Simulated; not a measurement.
# FH3S2Si: one molecule under many settings

How do the results and run time of FH3S2Si respond when the settings are drawn wide?

The runs use an electronic-structure code, Gaussian basis; the settings change from run to run.

**1. The molecule**

The geometry comes from an earlier relaxation with PBE0-D4 in a triple-zeta def2 set; it is a stationary point, not always the lowest conformer.

SMILES `F[SiH2]SS`, 7 atoms, charge 0, spin multiplicity 1.

Atoms are counted from 1 here; the program's logs count them from 0.

Bond lengths: F1–Si2 1.599 Å, Si2–S3 2.134 Å, Si2–H5 1.477 Å, Si2–H6 1.480 Å, S3–S4 2.068 Å, S4–H7 1.347 Å. Angles: F1–Si2–S3 108.3°, F1–Si2–H5 108.4°, F1–Si2–H6 108.1°, S3–Si2–H5 110.0°, S3–Si2–H6 109.6°, H5–Si2–H6 112.4°, Si2–S3–S4 87.9°, S3–S4–H7 98.2°.

**2. B97/ANO-RCC-VTZP**

This run has multiplicity 3, coordinates scaled by 0.96, a point charge of 0.50 e beside it, relativity set to none.

Input file in.yaml:

```yaml
crystal:
  periodic: [false, false, false]
  atoms:
    - {symbol: F, position_ang: [-1.998903, 1.164444, -0.051896]}
    - {symbol: Si, position_ang: [-0.557953, 0.657255, 0.094664]}
    - {symbol: S, position_ang: [-0.306857, -0.938271, -1.165394]}
    - {symbol: S, position_ang: [1.574764, -1.042224, -0.542026]}
    - {symbol: H, position_ang: [0.324206, 1.706254, -0.269526]}
    - {symbol: H, position_ang: [-0.371768, 0.236604, 1.438437]}
    - {symbol: H, position_ang: [1.395359, -1.849342, 0.451869]}
basis:
  gaussian: {orbitals: ANO-RCC-VTZP, point_charges: [{charge: 0.50, position_ang: [6.510, -0.473, -0.559]}]}
magnetization: {spin_polarized: true, initial_magnetization: 2}
hamiltonian: {xc: {name: B97}, pseudopotentials: {relativity: none}}
output: {forces: true}
```

On the command line:

```bash
$ dft run in.yaml --threads 2 --pin off --events-out ev --progress --plain --max-ram 4352MiB
```

What it wrote, shortened:

```text
Functional definition: B97
  name "B97"
  cite "Becke, J. Chem. Phys. 107, 8554 (1997) doi:10.1063/1.475007"
[...]
      + integral(e_c_pw_opposite_spin*poly(b97_u_opposite, cos0, cos1, cos2))
1438 factors; their error is unknown
[...]
mean field -32291.02309419 eV, -1186.6732110697 hartree, gradient 2.5e-8 eV, S^2 2.007039; 3 other end points of the search recorded, 0 dependent functions left out
[...]
reference -32291.02315292 eV, -1186.6732132283 hartree; 30, 28 occupied and 144, 146 virtual orbitals, 1438 factors
WARN: the results are in doubt because the basis set is contracted for relativity, which is off
Total energy: -32291.02315292 eV, -1186.6732132283 hartree
Atom 0 at    -1.998903     1.164444    -0.051896 Å, force    -2.722613     1.031685    -0.266212 eV/Å
Atom 1 at    -0.557953     0.657255     0.094664 Å, force     0.760115     0.013190     0.654966 eV/Å
Atom 2 at    -0.306857    -0.938271    -1.165394 Å, force    -6.096441    -0.811759    -3.254783 eV/Å
Atom 3 at     1.574764    -1.042224    -0.542026 Å, force     7.289920    -0.020934     0.568991 eV/Å
Atom 4 at     0.324206     1.706254    -0.269526 Å, force     0.803115     0.964103    -0.314800 eV/Å
Atom 5 at    -0.371768     0.236604     1.438437 Å, force     0.247511    -0.322419     1.240518 eV/Å
Atom 6 at     1.395359    -1.849342     0.451869 Å, force    -0.242965    -0.846165     1.370079 eV/Å
Dipole moment:     0.060207    -0.091491     0.203561 e Å
In doubt: the basis set is contracted for relativity, which is off
```

It took 98 s on 2 threads of Intel Xeon Platinum 8488C, shared host; peak memory 1.1 GiB.

Largest force 7.312 eV/Å, dipole 1.11 D, ⟨S²⟩ 2.007. The log holds a warning on this run.

**3. B3LYP5/def2-mTZVPP**

This run has unrestricted orbitals, relativity set to none.

Input file in.yaml:

```yaml
crystal:
  periodic: [false, false, false]
  atoms:
    - {symbol: F, position_ang: [-2.082191, 1.212963, -0.054059]}
    - {symbol: Si, position_ang: [-0.581201, 0.684641, 0.098609]}
    - {symbol: S, position_ang: [-0.319643, -0.977366, -1.213952]}
    - {symbol: S, position_ang: [1.640379, -1.085650, -0.564611]}
    - {symbol: H, position_ang: [0.337714, 1.777348, -0.280756]}
    - {symbol: H, position_ang: [-0.387259, 0.246463, 1.498371]}
    - {symbol: H, position_ang: [1.453499, -1.926397, 0.470697]}
basis:
  gaussian: {orbitals: def2-mTZVPP}
magnetization: {spin_polarized: true, initial_magnetization: 0}
hamiltonian: {xc: {name: B3LYP5}, pseudopotentials: {relativity: none}}
output: {forces: true}
```

Launched as before.

What it wrote, shortened:

```text
Functional definition: B3LYP5
  name "B3LYP5"
  cite "Stephens, Devlin, Chabalowski & Frisch, J. Phys. Chem. 98, 11623 (1994) doi:10.1021/j100096a001"
  cite "Becke, Phys. Rev. A 38, 3098 (1988) doi:10.1103/PhysRevA.38.3098"
  cite "Lee, Yang & Parr, Phys. Rev. B 37, 785 (1988) doi:10.1103/PhysRevB.37.785"
  cite "Vosko, Wilk & Nusair, Can. J. Phys. 58, 1200 (1980) doi:10.1139/p80-159"
[...]
1087 factors; integrals over basis functions are off by at most 1.5e-3 eV
[...]
mean field -32313.63096820 eV, -1187.5040351156 hartree, gradient 2.9e-5 eV, S^2 0.000000; 0 other end points of the search recorded, 0 dependent functions left out
[...]
reference -32313.63119828 eV, -1187.5040435710 hartree; 29, 29 occupied and 91, 91 virtual orbitals, 1087 factors
Total energy: -32313.63119828 eV, -1187.5040435710 hartree
Atom 0 at    -2.082191     1.212963    -0.054059 Å, force    -0.486455     0.172435    -0.049680 eV/Å
Atom 1 at    -0.581201     0.684641     0.098609 Å, force     0.375875     0.224773     0.345582 eV/Å
Atom 2 at    -0.319643    -0.977366    -1.213952 Å, force    -0.770790    -0.181119    -0.467563 eV/Å
Atom 3 at     1.640379    -1.085650    -0.564611 Å, force     0.960064    -0.098199     0.112840 eV/Å
Atom 4 at     0.337714     1.777348    -0.280756 Å, force    -0.070702    -0.057542     0.030929 eV/Å
Atom 5 at    -0.387259     0.246463     1.498371 Å, force    -0.022426     0.043809    -0.087959 eV/Å
Atom 6 at     1.453499    -1.926397     0.470697 Å, force     0.014435    -0.104157     0.115852 eV/Å
Dipole moment:     0.260043    -0.122127     0.235390 e Å
```

Run time: 3.9 s. Hardware: 2 threads of Intel Xeon Platinum 8488C, shared host; peak memory 0.35 GiB.

Largest force 0.972 eV/Å, dipole 1.78 D, ⟨S²⟩ 0.000.

**4. LC-wPBE/def2-mTZVP**

Options: high accuracy.

in.yaml: that of step 3 with these lines changed.

```diff
@@ -11,5 +11,5 @@
 basis:
-  gaussian: {orbitals: def2-mTZVPP}
-magnetization: {spin_polarized: true, initial_magnetization: 0}
-hamiltonian: {xc: {name: B3LYP5}, pseudopotentials: {relativity: none}}
+  gaussian: {orbitals: def2-mTZVP}
+hamiltonian: {xc: {name: LC-wPBE}}
+accuracy: high
 output: {forces: true}
```

Launched as before.

What it wrote, shortened:

```text
Functional definition: LC-wPBE
  name "LC-wPBE"
  cite "Vydrov & Scuseria, J. Chem. Phys. 125, 234109 (2006) doi:10.1063/1.2409292"
  cite "Heyd & Scuseria, J. Chem. Phys. 120, 7274 (2004) doi:10.1063/1.1668634"
  cite "Ernzerhof & Perdew, J. Chem. Phys. 109, 3313 (1998) doi:10.1063/1.476928"
  cite "Perdew, Burke & Ernzerhof, Phys. Rev. Lett. 77, 3865 (1996) doi:10.1103/PhysRevLett.77.3865"
  parent pbe
[...]
1832 factors; integrals over basis functions are off by at most 1.2e-8 eV
551 factors; integrals over basis functions are off by at most 4.1e-9 eV
[...]
mean field -32307.39836681 eV, -1187.2749912390 hartree, gradient 7.0e-8 eV, S^2 0.000000; 0 other end points of the search recorded, 0 dependent functions left out
[...]
reference -32307.39836681 eV, -1187.2749912390 hartree; 29, 29 occupied and 65, 65 virtual orbitals, 1832 factors
Total energy: -32307.39836681 eV, -1187.2749912390 hartree
Atom 0 at    -2.082191     1.212963    -0.054059 Å, force    -0.279908     0.091328    -0.020863 eV/Å
Atom 1 at    -0.581201     0.684641     0.098609 Å, force     0.315506    -0.060211     0.019962 eV/Å
Atom 2 at    -0.319643    -0.977366    -1.213952 Å, force    -0.101624     0.137895     0.088127 eV/Å
Atom 3 at     1.640379    -1.085650    -0.564611 Å, force     0.147014    -0.068392     0.039365 eV/Å
Atom 4 at     0.337714     1.777348    -0.280756 Å, force    -0.086165    -0.106256     0.026867 eV/Å
Atom 5 at    -0.387259     0.246463     1.498371 Å, force    -0.015042     0.021984    -0.132289 eV/Å
Atom 6 at     1.453499    -1.926397     0.470697 Å, force     0.020219    -0.016348    -0.021169 eV/Å
Dipole moment:     0.259269    -0.108346     0.322375 e Å
```

It took 5.5 s on 2 threads of Intel Xeon Platinum 8488C, shared host; peak memory 0.3 GiB.

Largest force 0.322 eV/Å, dipole 2.05 D.

**5. SPW92/aug-pcseg-2**

This run has charge +1, multiplicity 2, coordinates scaled by 1.25.

Input file in.yaml:

```yaml
crystal:
  periodic: [false, false, false]
  atoms:
    - {symbol: F, position_ang: [-2.602738, 1.516203, -0.067573]}
    - {symbol: Si, position_ang: [-0.726501, 0.855801, 0.123261]}
    - {symbol: S, position_ang: [-0.399553, -1.221708, -1.517440]}
    - {symbol: S, position_ang: [2.050474, -1.357063, -0.705763]}
    - {symbol: H, position_ang: [0.422143, 2.221684, -0.350945]}
    - {symbol: H, position_ang: [-0.484073, 0.308078, 1.872964]}
    - {symbol: H, position_ang: [1.816874, -2.407997, 0.588372]}
basis:
  gaussian: {orbitals: aug-pcseg-2}
total_charge: 1
magnetization: {spin_polarized: true, initial_magnetization: 1}
hamiltonian: {xc: {name: SPW92}}
output: {forces: true}
```

Same command.

What it wrote, shortened:

```text
Functional definition: SPW92
  name "SPW92"
  cite "Dirac, Proc. Camb. Phil. Soc. 26, 376 (1930) doi:10.1017/S0305004100016108"
  cite "Slater, Phys. Rev. 81, 385 (1951) doi:10.1103/PhysRev.81.385"
  cite "Perdew & Wang, Phys. Rev. B 45, 13244 (1992) doi:10.1103/PhysRevB.45.13244"
[...]
1368 factors; their error is unknown
[...]
mean field -32180.55362191 eV, -1182.6135328425 hartree, gradient 1.9e-5 eV, S^2 0.752496; 6 other end points of the search recorded, 0 dependent functions left out
[...]
reference -32180.55370269 eV, -1182.6135358112 hartree; 29, 28 occupied and 236, 237 virtual orbitals, 1368 factors
Total energy: -32180.55370269 eV, -1182.6135358112 hartree
Atom 0 at    -2.602738     1.516203    -0.067573 Å, force     4.973231    -1.935927     0.370283 eV/Å
Atom 1 at    -0.726501     0.855801     0.123261 Å, force    -2.296635     1.998976     0.373366 eV/Å
Atom 2 at    -0.399553    -1.221708    -1.517440 Å, force     2.374086     1.217402     2.464951 eV/Å
Atom 3 at     2.050474    -1.357063    -0.705763 Å, force    -3.146117    -1.563162     1.808894 eV/Å
Atom 4 at     0.422143     2.221684    -0.350945 Å, force    -1.736875    -2.158249     0.514294 eV/Å
Atom 5 at    -0.484073     0.308078     1.872964 Å, force    -0.503816     0.564128    -2.697443 eV/Å
Atom 6 at     1.816874    -2.407997     0.588372 Å, force     0.336126     1.876832    -2.834346 eV/Å
Dipole moment:     0.975537    -0.466279     0.351133 e Å
```

Wall time 23 s (2 threads of Intel Xeon Platinum 8488C, shared host); peak memory 1 GiB.

Largest force 5.350 eV/Å, ⟨S²⟩ 0.752.

**6. BLYP/def2-SVP**

Options: charge -1, multiplicity 2, atoms shaken by 0.15 Å, the search for lower states set to light.

Input file in.yaml:

```yaml
crystal:
  periodic: [false, false, false]
  atoms:
    - {symbol: F, position_ang: [-2.062716, 1.363961, -0.039790]}
    - {symbol: Si, position_ang: [-0.580881, 0.998960, -0.040835]}
    - {symbol: S, position_ang: [-0.181877, -0.878822, -1.611910]}
    - {symbol: S, position_ang: [1.821389, -1.180333, -0.391921]}
    - {symbol: H, position_ang: [0.447666, 1.883539, -0.137734]}
    - {symbol: H, position_ang: [-0.714887, 0.176454, 1.668567]}
    - {symbol: H, position_ang: [1.192544, -2.082468, 0.567389]}
basis:
  gaussian: {orbitals: def2-SVP}
total_charge: -1
magnetization: {spin_polarized: true, initial_magnetization: 1}
hamiltonian: {xc: {name: BLYP}}
scf: {lower_state_search: light}
```

Same command.

What it wrote:

```text
Functional definition: BLYP
  name "BLYP"
  cite "Becke, Phys. Rev. A 38, 3098 (1988) doi:10.1103/PhysRevA.38.3098"
  cite "Lee, Yang & Parr, Phys. Rev. B 37, 785 (1988) doi:10.1103/PhysRevB.37.785"
  parameter beta = 0.0042
  parameter a = 0.04918
  parameter b = 0.132
  parameter c = 0.2533
  parameter d = 0.349
  exchange = b88_x(beta = beta)
  correlation = lyp_c(a = a, b = b, c = c, d = d)
928 factors; their error is unknown
mean field evaluation 1: about -32299.6941 eV, gradient 1.7e1 eV
mean field evaluation 2: about -32277.6671 eV, gradient 5.5e1 eV
mean field evaluation 4: about -32301.7779 eV, gradient 5.0e0 eV
mean field evaluation 8: about -32301.9602 eV, gradient 1.7e-1 eV
mean field evaluation 16: about -32301.8842 eV, gradient 2.2e-4 eV
mean field evaluation 32: about -32301.7977 eV, gradient 2.5e0 eV
mean field -32301.88419791 eV, -1187.0723492697 hartree, gradient 6.4e-5 eV, S^2 0.751720; 3 other end points of the search recorded, 0 dependent functions left out
reference -32301.88451446 eV, -1187.0723609028 hartree; 30, 29 occupied and 53, 54 virtual orbitals, 928 factors
Total energy: -32301.88451446 eV, -1187.0723609028 hartree
```

Run time: 2.2 s. Hardware: 2 threads of Intel Xeon Platinum 8488C, shared host.

⟨S²⟩ 0.752.

**7. revPBE/cc-pVTZ**

Set apart from the defaults: charge -1, multiplicity 2, D3(BJ) with three-body dispersion.

Input file in.yaml:

```yaml
crystal:
  periodic: [false, false, false]
  atoms:
    - {symbol: F, position_ang: [-2.082191, 1.212963, -0.054059]}
    - {symbol: Si, position_ang: [-0.581201, 0.684641, 0.098609]}
    - {symbol: S, position_ang: [-0.319643, -0.977366, -1.213952]}
    - {symbol: S, position_ang: [1.640379, -1.085650, -0.564611]}
    - {symbol: H, position_ang: [0.337714, 1.777348, -0.280756]}
    - {symbol: H, position_ang: [-0.387259, 0.246463, 1.498371]}
    - {symbol: H, position_ang: [1.453499, -1.926397, 0.470697]}
basis:
  gaussian: {orbitals: cc-pVTZ}
total_charge: -1
magnetization: {spin_polarized: true, initial_magnetization: 1}
hamiltonian: {xc: {name: revPBE}, dispersion: d3bjatm}
```

Launched as before.

What it wrote:

```text
Functional definition: revPBE
  name "revPBE"
  cite "Zhang & Yang, Phys. Rev. Lett. 80, 890 (1998) doi:10.1103/PhysRevLett.80.890"
  cite "Perdew, Burke & Ernzerhof, Phys. Rev. Lett. 77, 3865 (1996) doi:10.1103/PhysRevLett.77.3865"
  parameter kappa = 1.245
  parameter beta = 0.06672455060314922
  exchange = pbe_x(kappa = kappa, mu = beta*pi^2/3)
  correlation = pbe_c(beta = beta)
1137 factors; their error is unknown
mean field evaluation 1: about -32310.4306 eV, gradient 1.4e1 eV
mean field evaluation 2: about -32307.5525 eV, gradient 2.7e1 eV
mean field evaluation 4: about -32311.6302 eV, gradient 3.1e0 eV
mean field evaluation 8: about -32311.6858 eV, gradient 1.1e-1 eV
mean field evaluation 16: about -32311.6270 eV, gradient 2.1e-4 eV
mean field evaluation 32: about -32311.0962 eV, gradient 7.8e0 eV
mean field -32311.62697897 eV, -1187.4303898697 hartree, gradient 3.2e-5 eV, S^2 0.751871; 3 other end points of the search recorded, 0 dependent functions left out
reference -32311.62702448 eV, -1187.4303915422 hartree; 30, 29 occupied and 144, 145 virtual orbitals, 1137 factors
Total energy: -32312.08732841 eV, -1187.4473073996 hartree
```

Wall time 4.9 s (2 threads of Intel Xeon Platinum 8488C, shared host); peak memory 0.31 GiB.

⟨S²⟩ 0.752.

**8. r2SCAN/STO-3G**

in.yaml: that of step 7 with these lines changed.

```diff
@@ -11,5 +11,4 @@
 basis:
-  gaussian: {orbitals: cc-pVTZ}
-total_charge: -1
-magnetization: {spin_polarized: true, initial_magnetization: 1}
-hamiltonian: {xc: {name: revPBE}, dispersion: d3bjatm}
+  gaussian: {orbitals: STO-3G}
+hamiltonian: {xc: {name: r2SCAN}}
+output: {forces: true}
```

Same command.

What it wrote, shortened:

```text
Functional definition: r2SCAN
  name "r2SCAN"
  cite "Furness, Kaplan, Ning, Perdew & Sun, J. Phys. Chem. Lett. 11, 8208 (2020) doi:10.1021/acs.jpclett.0c02405"
  cite "Furness, Kaplan, Ning, Perdew & Sun, J. Phys. Chem. Lett. 11, 9248 (2020) doi:10.1021/acs.jpclett.0c03077"
  parent r2scan
[...]
403 factors; integrals over basis functions are off by at most 2.3e-5 eV
[...]
mean field -31941.48104386 eV, -1173.8277776484 hartree, gradient 2.6e-5 eV, S^2 0.000000; 0 other end points of the search recorded, 0 dependent functions left out
[...]
reference -31941.48104876 eV, -1173.8277778286 hartree; 29, 29 occupied and 6, 6 virtual orbitals, 403 factors
Total energy: -31941.48104876 eV, -1173.8277778286 hartree
Atom 0 at    -2.082191     1.212963    -0.054059 Å, force    -1.664416     0.704993    -0.063683 eV/Å
Atom 1 at    -0.581201     0.684641     0.098609 Å, force     1.127631    -0.059791     0.378271 eV/Å
Atom 2 at    -0.319643    -0.977366    -1.213952 Å, force    -0.951603    -0.133796    -0.339927 eV/Å
Atom 3 at     1.640379    -1.085650    -0.564611 Å, force     1.750218     0.118480    -0.309176 eV/Å
Atom 4 at     0.337714     1.777348    -0.280756 Å, force    -0.189346    -0.396795     0.301858 eV/Å
Atom 5 at    -0.387259     0.246463     1.498371 Å, force     0.139943     0.239507    -0.471213 eV/Å
Atom 6 at     1.453499    -1.926397     0.470697 Å, force    -0.212428    -0.472597     0.503870 eV/Å
Dipole moment:     0.033009    -0.000328     0.232150 e Å
```

Run time: 1.3 s. Hardware: 2 threads of Intel Xeon Platinum 8488C, shared host.

Largest force 1.809 eV/Å, dipole 1.13 D.

**9. SVWN5/def2-mTZVP**

Set apart from the defaults: charge -1, multiplicity 2, restricted open-shell orbitals, coordinates scaled by 0.96, the search for lower states set to light.

Input file in.yaml:

```yaml
crystal:
  periodic: [false, false, false]
  atoms:
    - {symbol: F, position_ang: [-1.998903, 1.164444, -0.051896]}
    - {symbol: Si, position_ang: [-0.557953, 0.657255, 0.094664]}
    - {symbol: S, position_ang: [-0.306857, -0.938271, -1.165394]}
    - {symbol: S, position_ang: [1.574764, -1.042224, -0.542026]}
    - {symbol: H, position_ang: [0.324206, 1.706254, -0.269526]}
    - {symbol: H, position_ang: [-0.371768, 0.236604, 1.438437]}
    - {symbol: H, position_ang: [1.395359, -1.849342, 0.451869]}
basis:
  gaussian: {orbitals: def2-mTZVP}
total_charge: -1
magnetization: {spin_polarized: false, initial_magnetization: 1}
hamiltonian: {xc: {name: SVWN5}}
scf: {lower_state_search: light}
output: {forces: true}
```

Launched as before.

What it wrote, shortened:

```text
Functional definition: SVWN5
  name "SVWN5"
  cite "Dirac, Proc. Camb. Phil. Soc. 26, 376 (1930) doi:10.1017/S0305004100016108"
  cite "Slater, Phys. Rev. 81, 385 (1951) doi:10.1103/PhysRev.81.385"
  cite "Vosko, Wilk & Nusair, Can. J. Phys. 58, 1200 (1980) doi:10.1139/p80-159"
[...]
941 factors; their error is unknown
[...]
mean field -32193.28458637 eV, -1183.0813871572 hartree, gradient 2.2e-5 eV, S^2 0.750000; 5 other end points of the search recorded, 0 dependent functions left out
[...]
reference -32193.28462083 eV, -1183.0813884235 hartree; 30, 29 occupied and 64, 65 virtual orbitals, 941 factors
Total energy: -32193.28462083 eV, -1183.0813884235 hartree
Atom 0 at    -1.998903     1.164444    -0.051896 Å, force    -3.589008     1.658751    -0.069595 eV/Å
Atom 1 at    -0.557953     0.657255     0.094664 Å, force     1.672078    -1.749984    -0.778533 eV/Å
Atom 2 at    -0.306857    -0.938271    -1.165394 Å, force    -6.145673    -0.209932    -2.604547 eV/Å
Atom 3 at     1.574764    -1.042224    -0.542026 Å, force     7.114159     0.501163     0.323945 eV/Å
Atom 4 at     0.324206     1.706254    -0.269526 Å, force     0.953280     1.390953    -0.245565 eV/Å
Atom 5 at    -0.371768     0.236604     1.438437 Å, force     0.161797    -0.282468     1.675309 eV/Å
Atom 6 at     1.395359    -1.849342     0.451869 Å, force    -0.166633    -1.308482     1.698987 eV/Å
Dipole moment:    -0.104575     0.102052     0.276051 e Å
```

It took 1.8 s on 2 threads of Intel Xeon Platinum 8488C, shared host.

Largest force 7.139 eV/Å.

**10. r2SCAN/6-31G***

Set apart from the defaults: D3(BJ) with three-body dispersion, the search for lower states set to full.

Input file in.yaml:

```yaml
crystal:
  periodic: [false, false, false]
  atoms:
    - {symbol: F, position_ang: [-2.082191, 1.212963, -0.054059]}
    - {symbol: Si, position_ang: [-0.581201, 0.684641, 0.098609]}
    - {symbol: S, position_ang: [-0.319643, -0.977366, -1.213952]}
    - {symbol: S, position_ang: [1.640379, -1.085650, -0.564611]}
    - {symbol: H, position_ang: [0.337714, 1.777348, -0.280756]}
    - {symbol: H, position_ang: [-0.387259, 0.246463, 1.498371]}
    - {symbol: H, position_ang: [1.453499, -1.926397, 0.470697]}
basis:
  gaussian: {orbitals: "6-31G*"}
hamiltonian: {xc: {name: r2SCAN}, dispersion: d3bjatm}
scf: {lower_state_search: full}
```

Same command.

What it wrote:

```text
Functional definition: r2SCAN
  name "r2SCAN"
  cite "Furness, Kaplan, Ning, Perdew & Sun, J. Phys. Chem. Lett. 11, 8208 (2020) doi:10.1021/acs.jpclett.0c02405"
  cite "Furness, Kaplan, Ning, Perdew & Sun, J. Phys. Chem. Lett. 11, 9248 (2020) doi:10.1021/acs.jpclett.0c03077"
  parent r2scan
  parameter k0 = 0.174
  parameter k1 = 0.065
  parameter a1 = 4.9479
  exchange = r2scan_x(k0 = k0, k1 = k1, a1 = a1)
  correlation = r2scan_c
890 factors; their error is unknown
mean field evaluation 1: about -32309.9451 eV, gradient 2.8e1 eV
mean field evaluation 2: about -32307.7646 eV, gradient 4.8e1 eV
mean field evaluation 4: about -32311.2769 eV, gradient 1.1e0 eV
mean field evaluation 8: about -32311.2098 eV, gradient 1.1e-2 eV
mean field evaluation 16: about -32311.2098 eV, gradient 6.7e-5 eV
mean field -32311.20982866 eV, -1187.4150598785 hartree, gradient 6.7e-5 eV, S^2 0.000000; 0 other end points of the search recorded, 0 dependent functions left out
reference -32311.20983828 eV, -1187.4150602322 hartree; 29, 29 occupied and 49, 49 virtual orbitals, 890 factors
Total energy: -32311.26110712 eV, -1187.4169443271 hartree
```

It took 1.8 s on 2 threads of Intel Xeon Platinum 8488C, shared host.

**11. The runs in one table**

```csv
level,charge,multiplicity,geometry,functions,energy (eV),time
B97/ANO-RCC-VTZP,0,3,"scaled, point charge",174,-32291.023,98 s
B3LYP5/def2-mTZVPP,0,1,relaxed,120,-32313.631,3.9 s
LC-wPBE/def2-mTZVP,0,1,relaxed,94,-32307.398,5.5 s
SPW92/aug-pcseg-2,1,2,scaled,265,-32180.554,23 s
BLYP/def2-SVP,-1,2,shaken,83,-32301.885,2.2 s
revPBE/cc-pVTZ,-1,2,relaxed,174,-32312.087,4.9 s
r2SCAN/STO-3G,0,1,relaxed,35,-31941.481,1.3 s
SVWN5/def2-mTZVP,-1,2,scaled,94,-32193.285,1.8 s
r2SCAN/6-31G*,0,1,relaxed,78,-32311.261,1.8 s
```

**12. Summary of results**

| quantity | value |
| --- | --- |
| runs | 9 |
| quickest | r2SCAN/STO-3G, 1.3 s |
| slowest | B97/ANO-RCC-VTZP, 98 s |
| spread of total energies, same state and geometry | 372.2 eV |
| dipole, same state and geometry | 1.13 to 2.05 D |

Run time spans a factor of 75, from r2SCAN/STO-3G to B97/ANO-RCC-VTZP. The jobs differ in tasks and options as well as level. Total energies at one charge and spin differ by 372 eV between levels, so only differences within one level mean anything. At the PBE0-D4/def2-TZVP geometry and in the same state, runs without warnings or point charges leave forces up to 1.81 eV/Å (r2SCAN/STO-3G). At that geometry and state the dipole changes by 82 % between the lowest and highest value.
